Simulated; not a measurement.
# SnSe2: elastic constants, part 4 of 4

Aim: the elastic tensor from the stress of slightly strained cells, and the moduli that follow. Runs: cell and atoms relaxed (PAW); elastic constants (PAW); reference run (PAW); in-plane strain -0.02, out-of-plane length and atoms relaxed (PAW); in-plane strain -0.01, out-of-plane length and atoms relaxed (PAW); in-plane strain -0.005, out-of-plane length and atoms relaxed (PAW); in-plane strain +0.005, out-of-plane length and atoms relaxed (PAW); in-plane strain +0.01, out-of-plane length and atoms relaxed (PAW); in-plane strain +0.02, out-of-plane length and atoms relaxed (PAW).

DFT r²SCAN. The steps go on from the part before.

### 13 The output, continued: in-plane strain +0.02, out-of-plane length and atoms relaxed by PAW

The log, continued:

```text
SCF iter   3: F=—  HF=-16996.141840 eV  |F-HF|=—  |Δ(HF+E_count)|=   3.61e-7  Δρ=3.96e-5  dr2=7.07e-7  dr2_τ=2.76e-8  ethr=7.46e-9  ⟨swp⟩=2.0  Hψ=779  notcnv=0
SCF iter   4: F=—  HF=-16996.141840 eV  |F-HF|=—  |Δ(HF+E_count)|=   4.20e-7  Δρ=5.06e-6  dr2=1.70e-8  dr2_τ=1.04e-9  ethr=1.54e-9  ⟨swp⟩=2.0  Hψ=1154  notcnv=0
SCF iter   5: F=-16996.141840 eV  HF=-16996.141840 eV  |F-HF|=2.10e-9  |Δ(HF+E_count)|=   1.04e-8  Δρ=2.56e-6  dr2=4.62e-9  dr2_τ=1.02e-10  ethr=1.84e-11  ⟨swp⟩=4.9  Hψ=2426  notcnv=0
SCF 4 converged in 5 iterations: F = -16996.141840 eV  dr2 = 4.62e-9
relax step   4: F+E_penalty+E_count = -16996.14184027 eV  Δ(F+E_penalty+E_count) = -4.455e-5 eV  max|allowed force component| = 3.103e-3 eV/Å  Δτ_max = 0.0021 Å  P = -1.488 GPa  Ω = 85.325 Å³  energy of the carried Pulay correction = +1.166e-5 eV  fix = [a, b, gamma]  reactions: a -2.223, b -2.223 GPa  (5 SCF iters, dr2 threshold 8.45e-9 eV, accepted)
Crystal: 3 atoms, lattice volume = 85.155 Å³
iter 1 solved again at ethr=9.06e-8 eV; its pass at ethr=3.10e-3 eV (dr2=4.17e-5 eV) is discarded
SCF iter   1: F=—  HF=-16996.141786 eV  |F-HF|=—  |Δ(HF+E_count)|=         —  Δρ=2.02e-4  dr2=4.11e-5  dr2_τ=6.57e-5  ethr=9.06e-8  ⟨swp⟩=3.2  Hψ=3121  notcnv=0  defer=45
automatic band count: iteration 1 solves 27 bands in place of 28: the levels show a gap, and the empty bands left out lie too high to hold charge; the band table lists the bands solved (type scf.n_extra_bands for more)
preconditioner: auto → Resta (q_TF=auto, 2.462 Å⁻¹)  ε∞=2.6  [insulator: Δε(μ)=1.083 eV  Ē_g=16.217 eV  n_scr=22 (ndim 8)  ℏωp=20.5 eV  f_vac=0.133  ε∞_Penn≈2.6]
SCF iter   2: F=—  HF=-16996.141869 eV  |F-HF|=—  |Δ(HF+E_count)|=   8.32e-5  Δρ=1.07e-4  dr2=5.91e-6  dr2_τ=1.37e-7  ethr=8.94e-8  ⟨swp⟩=2.5  Hψ=1078  notcnv=0  defer=41
SCF iter   3: F=—  HF=-16996.141870 eV  |F-HF|=—  |Δ(HF+E_count)|=   1.32e-6  Δρ=5.35e-5  dr2=1.21e-6  dr2_τ=4.75e-8  ethr=1.28e-8  ⟨swp⟩=2.0  Hψ=773  notcnv=0
SCF iter   4: F=—  HF=-16996.141871 eV  |F-HF|=—  |Δ(HF+E_count)|=   1.11e-6  Δρ=6.88e-6  dr2=2.91e-8  dr2_τ=1.56e-9  ethr=2.63e-9  ⟨swp⟩=2.0  Hψ=1136  notcnv=0
SCF iter   5: F=—  HF=-16996.141871 eV  |F-HF|=—  |Δ(HF+E_count)|=   2.36e-8  Δρ=3.02e-6  dr2=5.97e-9  dr2_τ=1.48e-10  ethr=6.32e-11  ⟨swp⟩=2.0  Hψ=1200  notcnv=0
SCF iter   6: F=-16996.141871 eV  HF=-16996.141871 eV  |F-HF|=5.20e-10  |Δ(HF+E_count)|=   3.91e-9  Δρ=7.10e-7  dr2=4.85e-10  dr2_τ=1.26e-11  ethr=1.31e-12  ⟨swp⟩=3.0  Hψ=2635  notcnv=0
SCF 5 converged in 6 iterations: F = -16996.141871 eV  dr2 = 4.85e-10
relax step   5: F+E_penalty+E_count = -16996.14187128 eV  Δ(F+E_penalty+E_count) = -3.101e-5 eV  max|allowed force component| = 2.835e-4 eV/Å  Δτ_max = 0.0032 Å  P = -1.482 GPa  Ω = 85.155 Å³  energy of the carried Pulay correction = +1.800e-5 eV  fix = [a, b, gamma]  reactions: a -2.220, b -2.220 GPa  (6 SCF iters, dr2 threshold 6.02e-10 eV, accepted)
Initial wavefunctions: pseudopotential atomic-orbital guess (no wavefunctions were taken with the density)
iter 1 solved again at ethr=1.40e-7 eV; its pass at ethr=3.10e-3 eV (dr2=6.44e-5 eV) is discarded
SCF iter   1: F=—  HF=-16996.141854 eV  |F-HF|=—  |Δ(HF+E_count)|=         —  Δρ=2.49e-6  dr2=9.28e-10  dr2_τ=1.70e-9  ethr=1.40e-7  ⟨swp⟩=3.0  Hψ=3999  notcnv=0  defer=69
eigensolver tolerance schedule: the retry pair's looser diagonalisation over-reported the residual by 69378.81 of it (diagonalisation noise at an unbounded share of the residual, at the tolerance the schedule requests for it); recorded, not acted on — ethr = c·dr2/N_el stays at c = 1.0e-1
preconditioner: auto → Resta (q_TF=auto, 2.462 Å⁻¹)  ε∞=2.5  [insulator: Δε(μ)=1.085 eV  Ē_g=16.742 eV  n_scr=22 (ndim 8)  ℏωp=20.5 eV  f_vac=0.134  ε∞_Penn≈2.5]
SCF iter   2: F=—  HF=-16996.141855 eV  |F-HF|=—  |Δ(HF+E_count)|=   5.97e-7  Δρ=1.39e-6  dr2=4.01e-10  dr2_τ=1.61e-10  ethr=2.02e-12  ⟨swp⟩=3.8  Hψ=1679  notcnv=0  defer=55
SCF iter   3: F=—  HF=-16996.141855 eV  |F-HF|=—  |Δ(HF+E_count)|=   1.54e-9  Δρ=4.83e-7  dr2=8.40e-11  dr2_τ=1.46e-11  ethr=1.00e-12  ⟨swp⟩=2.0  Hψ=960  notcnv=0  defer=55
SCF iter   4: F=-16996.141855 eV  HF=-16996.141855 eV  |F-HF|=7.28e-12  |Δ(HF+E_count)|=  2.69e-10  Δρ=8.53e-8  dr2=7.78e-12  dr2_τ=6.63e-13  ethr=1.00e-12  ⟨swp⟩=6.0  Hψ=2768  notcnv=0
SCF 6 converged in 4 iterations: F = -16996.141855 eV  dr2 = 7.78e-12
relax step   6: F+E_penalty+E_count = -16996.14185480 eV  Δ(F+E_penalty+E_count) = +1.648e-5 eV  max|allowed force component| = 3.021e-4 eV/Å  Δτ_max = 0.0000 Å  P = -1.483 GPa  Ω = 85.155 Å³  fix = [a, b, gamma]  reactions: a -2.220, b -2.220 GPa  stress off target by 7.95e-3 GPa on what of the cell is left free  SCF on the basis re-selected at this cell (its energy is not comparable with the rows above)  (4 SCF iters)
basis re-selected at this cell: Δ(F+E_penalty+E_count) = +1.648e-5 eV, ΔP = -0.000 GPa vs the last step (what re-selecting the basis moved, of the pressure what is left beyond the Pulay correction that the steps carried, after the strain that the cell walked since its last selection, with what the two solves' SCF thresholds leave and, on support functions, any second-order correction that the steps lacked; it is no measure of the basis error at this ecutwfc). This SCF's stress stands 7.95e-3 GPa from its target on what of the cell is left free (relax.cell.stress_tol is 5.00e-2 GPa) and its largest allowed force component is 3.02e-4 eV/Å (relax.f_tol is 2.00e-3 eV/Å): within both
SCF converged after 4 iterations
Free energy (F): -16996.141855 eV
Harris-Foulkes:  -16996.141855 eV  (|F-HF|=7.28e-12)
Internal energy: -16996.141855 eV  (E = F + TS)
E sigma→0 (E₀):  -16996.141855 eV
Fermi energy:    6.371855 eV
--- Per-component energies (eV) ---
  E_band       = -952.567716
  E_kinetic    = 422.902853
  E_local      = -6469.134593  (includes V_loc(G=0)·N_el)
  E_nonlocal   = -1221.979908
  E_hartree    = 3285.207915
  E_xc         = -568.755475
  E_vxc        = -312.680942  (∫ρ·V_xc dr)
  E_paw        = -8014.931105  (= ΣΔE_a)
  E_vpaw       = 41.151811  (= ΣTr[D̂ρ^β])
  E_aug_tail   = -0.000417  (compensation charges beyond the density's cutoff)
  E_vtau       = 16.757665  (kinetic-family band-sum trace: ∫τ·v_τ [+ j·A + Jᵃ·Aᵃ] dr)
  E_ewald      = -4426.656903
  E_core_change = -2.794221  (= ΣΔE_core)
  E_smearing   = -0.000000  (= −TS)
  E_closure    = 0.000000  (closes the sum)
  Σ components = -16996.141855   (vs F -16996.141855, Δ=0.00e0)
--- Forces (eV/Å), atoms counted from 1 ---
  atom   1  Sn     0.00000000     0.00000000     0.00000000
  atom   2  Se     0.00000000    -0.00000000     0.00030207
  atom   3  Se    -0.00000000     0.00000000    -0.00030207
  max |Σ_I F_I| component: 6.16e-32 eV/Å
--- Stress (GPa, compression-positive) ---
       -2.220001       0.000000      -0.000000
        0.000000      -2.220001      -0.000000
       -0.000000      -0.000000      -0.007953
  P = ⅓ Tr σ = -1.4827 GPa (-14.827 kbar)
--- Relaxed structure (5 steps of the walk, 4 accepted, 1 SCFs on fresh bases) ---
  F+E_penalty+E_count = -16996.14185480 eV   max|allowed force component| = 3.021e-4 eV/Å   (the final SCF, on the basis selected at the relaxed cell)
  cell:  # Å, volume = 85.1551 Å³
    - [3.917419726379212, 1.0834278036102776e-96, -5.42025971289931e-34]
    - [-1.958709863189606, 3.392585000330682, -7.0847799674261525e-19]
    - [-8.915745934560418e-34, -1.3456537408317965e-18, 6.407373613975322]
  atoms:
    - { symbol: Sn, position: [-4.3766575671406927e-35, 3.6958857058994555e-37, 0.0] }
    - { symbol: Se, position: [0.3333333333333334, 0.6666666666666669, 0.24166724259995803] }
    - { symbol: Se, position: [0.6666666666666669, 0.3333333333333334, 0.7583327574000421] }
```

Wall time 46 s (1 thread of Arm Neoverse V1, shared host); peak memory 0.58 GiB.

The steps of the relaxation:

```csv
step,energy from step 1 (eV/cell),largest force component (eV/Å),pressure (GPa),volume (Å³)
1,0.0000,0.0572,-1.71,85.64
2x,0.0013,0.1270,-1.08,85.46
3,-0.0004,0.0004,-1.51,85.47
4,-0.0005,0.0031,-1.49,85.32
5,-0.0005,0.0003,-1.48,85.16
6,-0.0005,0.0003,-1.48,85.16
```

Step 1 is the start. Step 6 repeats the geometry before on a plane-wave basis chosen anew for that cell, so the energy can jump there without any move; the table keeps such jumps. 1 step was tried and not accepted (marked x).

| input's cell | before | after | change |
| --- | --- | --- | --- |
| a (Å) | 3.917 | 3.917 | -0.0 % |
| b (Å) | 3.917 | 3.917 | +0.0 % |
| c (Å) | 6.444 | 6.407 | -0.6 % |
| volume (Å³/atom) | 28.55 | 28.39 | -0.6 % |

### 14 All runs together

| run | C11 | C12 | C13 | C14 | C33 | C44 | K | G | E | Poisson ratio |
| --- | --- | --- | --- | --- | --- | --- | --- | --- | --- | --- |
| elastic constants, PAW | 104.4 | 27.2 | 6.1 | -0.2 | 13.7 | 4.8 | 23.2 | 15.2 | 37.5 | 0.230 |

Constants and moduli in GPa; K, G and E are Hill averages.

### 15 Outcome

The summary covers parts 1 to 4.

| quantity | value |
| --- | --- |
| C11 (PAW) | 104 GPa |
| C12 (PAW) | 27 GPa |
| C13 (PAW) | 6 GPa |
| C14 (PAW) | 0 GPa |
| C33 (PAW) | 14 GPa |
| C44 (PAW) | 5 GPa |
| bulk, shear and Young's modulus | 23, 15, 37 GPa |
| Debye temperature from sound speeds | 143 K |
| universal anisotropy index | 9.30 |

All eigenvalues are positive, so the crystal is mechanically stable; by PAW K = 23 and G = 15 GPa, K/G = 1.52, on the brittle side of Pugh's rough line at 1.75, which was drawn for metals. Young's modulus runs from 12 to 96 GPa with direction. Cautions: frozen-core PAW files fitted under PBE, their cores solved anew for the functional of the run; no dispersion correction, so the spacing and stiffness between layers or molecules are poor.
